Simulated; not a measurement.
# Nb3B4(001) (Immm bulk, slab 9 Å thick): simulated STM

Aim: relax Nb3B4(001) (Immm bulk, slab 9 Å thick), then simulate its STM images at several biases.

Method: DFT PBE, scalar-relativistic, plane waves, PAW.

### 1 The system as given

It takes space group Pmmn (No. 59, orthorhombic). Conventional cell: a = 3.137 Å, b = 3.305 Å, c = 26.070 Å, α = 90.00°, β = 90.00°, γ = 90.00°. Around B (site symmetry mm2) lie 1 B at 1.66 Å. Nb (site symmetry mm2) has 10 B at 2.42 to 2.47 Å as nearest neighbours. B (site symmetry mm2) has 3 B at 1.66 to 1.86 Å as nearest neighbours. Around B (site symmetry mm2) lie 2 B at 1.86 Å and 6 Nb at 2.42 to 2.47 Å. Around Nb (site symmetry mm2) lie 6 B at 2.42 to 2.47 Å.

Coordinates:

```cif
data_structure
_symmetry_space_group_name_H-M 'P 1'
_symmetry_Int_Tables_number 1
_cell_length_a 3.1370
_cell_length_b 3.3050
_cell_length_c 26.0698
_cell_angle_alpha 90.000
_cell_angle_beta 90.000
_cell_angle_gamma 90.000
_cell_volume 270.29
loop_
_atom_site_label
_atom_site_type_symbol
_atom_site_fract_x
_atom_site_fract_y
_atom_site_fract_z
_atom_site_occupancy
B1 B 0.50000 0.00000 0.32605 1
Nb1 Nb 0.00000 0.50000 0.35788 1
B2 B 0.50000 0.00000 0.38972 1
B3 B 0.00000 0.00000 0.42837 1
Nb2 Nb 0.50000 0.50000 0.46021 1
Nb3 Nb 0.00000 0.00000 0.53979 1
B4 B 0.50000 0.50000 0.57163 1
B5 B 0.00000 0.50000 0.61028 1
Nb4 Nb 0.50000 0.00000 0.64212 1
B6 B 0.00000 0.50000 0.67395 1
```

Slab cut from the bulk at the bulk's listed lattice constants, lower half held.

### 2 Relaxing the atoms

The input, input.yaml:

```yaml
crystal:
  lattice:
    - [3.137, 0.0, 0.0]
    - [0.0, 3.305, 0.0]
    - [0.0, 0.0, 26.0698397639]
  atoms:
    - { symbol: B, position: [0.5, 0.0, 0.3260472668] }
    - { symbol: Nb, position: [0.0, 0.5, 0.35788175] }
    - { symbol: B, position: [0.5, 0.0, 0.3897162333] }
    - { symbol: B, position: [0.0, 0.0, 0.4283723997] }
    - { symbol: Nb, position: [0.5, 0.5, 0.4602068933] }
    - { symbol: Nb, position: [0.0, 0.0, 0.5397931067] }
    - { symbol: B, position: [0.5, 0.5, 0.5716276003] }
    - { symbol: B, position: [0.0, 0.5, 0.6102837667] }
    - { symbol: Nb, position: [0.5, 0.0, 0.64211825] }
    - { symbol: B, position: [0.0, 0.5, 0.6739527332] }
basis:
  ecutwfc: 420
  fft_grid_basis: typed
kpoints:
  mp_grid: { grid: [8, 8, 1] }
hamiltonian:
  xc: pbe
scf:
  occupations: { method: gaussian, width: 0.1 }
output:
  forces: true
  eigenvalues: true
efield:
  axis: 3
  dipole_correction: true
  ramp_width: 0.04
relax:
  adjacent_minimum: "off"
  f_tol: 0.04
  max_steps: 40
  constraints: [{ sites: [0, 1, 2, 3, 4] }]
```

Run with:

```sh
dft run input.yaml --threads 1 --pin off --max-ram 2211MiB --backend cpu --events-out ev --progress --plain --runs-dir out
```

The program printed, shortened:

```text
Warning: RAYON_NUM_THREADS=1 ignored (pool sized by the plan → 1); use --threads N
[...]
Pseudopotentials: kind: paw
Pseudopotential: B, paw, valence charge 3, recommended cutoff 420 eV (normal), B.paw
Pseudopotential: Nb, paw, valence charge 13, recommended cutoff 420 eV (normal), Nb.paw
Functional definition: PBE
[...]
Crystal: 10 atoms, lattice volume = 270.286 Å³
Basis set: ecut = 420 eV, 5347 PW (Γ), exchange–correlation on 48×48×360 points (8 copies of the dense FFT grid, shifted against one another)
Bands: 45, of which v1, the nominal top of the filled ones, is band 35 counted from 1 (34 counted from 0)
Symmetry: 4 space group operations
k-points: 25 of 64
[...]
SCF iter   1: F=—  HF=-19147.054381 eV  |F-HF|=—  |Δ(HF+E_count)|=         —  Δρ=7.48e-3  dr2=1.98e0  ethr=1.77e-3  p=0.000 e·Å  D=3.42e-14 V/Å  ΔV_dip=-0.00 eV  dr2_dipole=5.34e-6  V_vac-E_F(+/−)=5.62/5.62 eV  ⟨swp⟩=7.6  Hψ=5433  notcnv=0
[...]
relax step   1: F+E_penalty+E_count = -19146.96216739 eV  Δ(F+E_penalty+E_count) = +0.000e0 eV  max|allowed force component| = 1.983e0 eV/Å  Δτ_max = 0.0000 Å  (6 SCF iters, dr2 threshold 4.00e-5 eV, accepted)
[...]
relax step   4: F+E_penalty+E_count = -19147.55273897 eV  Δ(F+E_penalty+E_count) = -5.090e-3 eV  max|allowed force component| = 9.319e-2 eV/Å  Δτ_max = 0.0423 Å  (8 SCF iters, dr2 threshold 1.74e-6 eV, accepted)
[...]
Dipole field:    D = 0.004481 V/Å  (p = 0.006693 e·Å, saw-weighted, corrected)
Work function:   Φ+ = 5.2066 eV   Φ− = 5.3234 eV
Levels:          The Fermi level and band energies are counted from a zero that moves with the ramp; work functions are not
[...]
--- Forces (eV/Å), atoms counted from 1 ---
  atom   1  B      0.00000000    -0.00000000    -0.06165937
  atom   2  Nb     0.00000000    -0.00000000    -1.13813939
  atom   3  B      0.00000000     0.00000000     1.77649847
  atom   4  B      0.00000000     0.00000000     0.42067604
  atom   5  Nb     0.00000000    -0.00000000    -0.99821082
  atom   6  Nb     0.00000000     0.00000000     0.00853833
  atom   7  B      0.00000000    -0.00000000    -0.00449630
  atom   8  B      0.00000000    -0.00000000    -0.01973248
[...]
--- Band table (eV; the first three rows and the last of 25) ---
[...]
--- Relaxed structure (5 steps of the walk, 5 accepted, 0 SCFs on fresh bases) ---
  F+E_penalty+E_count = -19147.55307553 eV   max|allowed force component| = 1.973e-2 eV/Å
  atoms:
    - { symbol: B, position: [0.5000000000000001, 0.0, 0.32604726680000007] }
    - { symbol: Nb, position: [0.0, 0.5, 0.3578817500000001] }
    - { symbol: B, position: [0.5000000000000001, 0.0, 0.38971623330000005] }
    - { symbol: B, position: [0.0, 0.0, 0.4283723997000001] }
    - { symbol: Nb, position: [0.5000000000000001, 0.5, 0.4602068933000001] }
    - { symbol: Nb, position: [0.0, -4.685102420629755e-18, 0.529093397923717] }
    - { symbol: B, position: [0.5000000000000001, 0.5, 0.5574015691364751] }
    - { symbol: B, position: [0.0, 0.5, 0.5937811900785676] }
    - { symbol: Nb, position: [0.5000000000000001, -4.1202235773412366e-18, 0.6327085960772583] }
    - { symbol: B, position: [0.0, 0.5, 0.659239165088392] }
```

Run time: 2.5 min. Hardware: 1 thread of Arm Neoverse V1, shared host; peak memory 0.55 GiB.

Step by step:

```csv
step,E - E(step 1) (eV/cell),largest force component (eV/Å)
1,0.0000,1.9835
2,-0.3979,1.2198
3,-0.5855,0.1669
4,-0.5906,0.0932
5,-0.5909,0.0197
```

Step 1 is the start.

The cell repeats along c, and a dipole correction in the vacuum removes the field between the copies.

Atoms 1, 2, 3, 4, 5, counted from 1, stay fixed.

This gives work function 5.21 eV (top face), 5.32 eV (bottom face); dipole along +c 0.007 e·Å per cell.

(Part 1 of 2 ends here.)
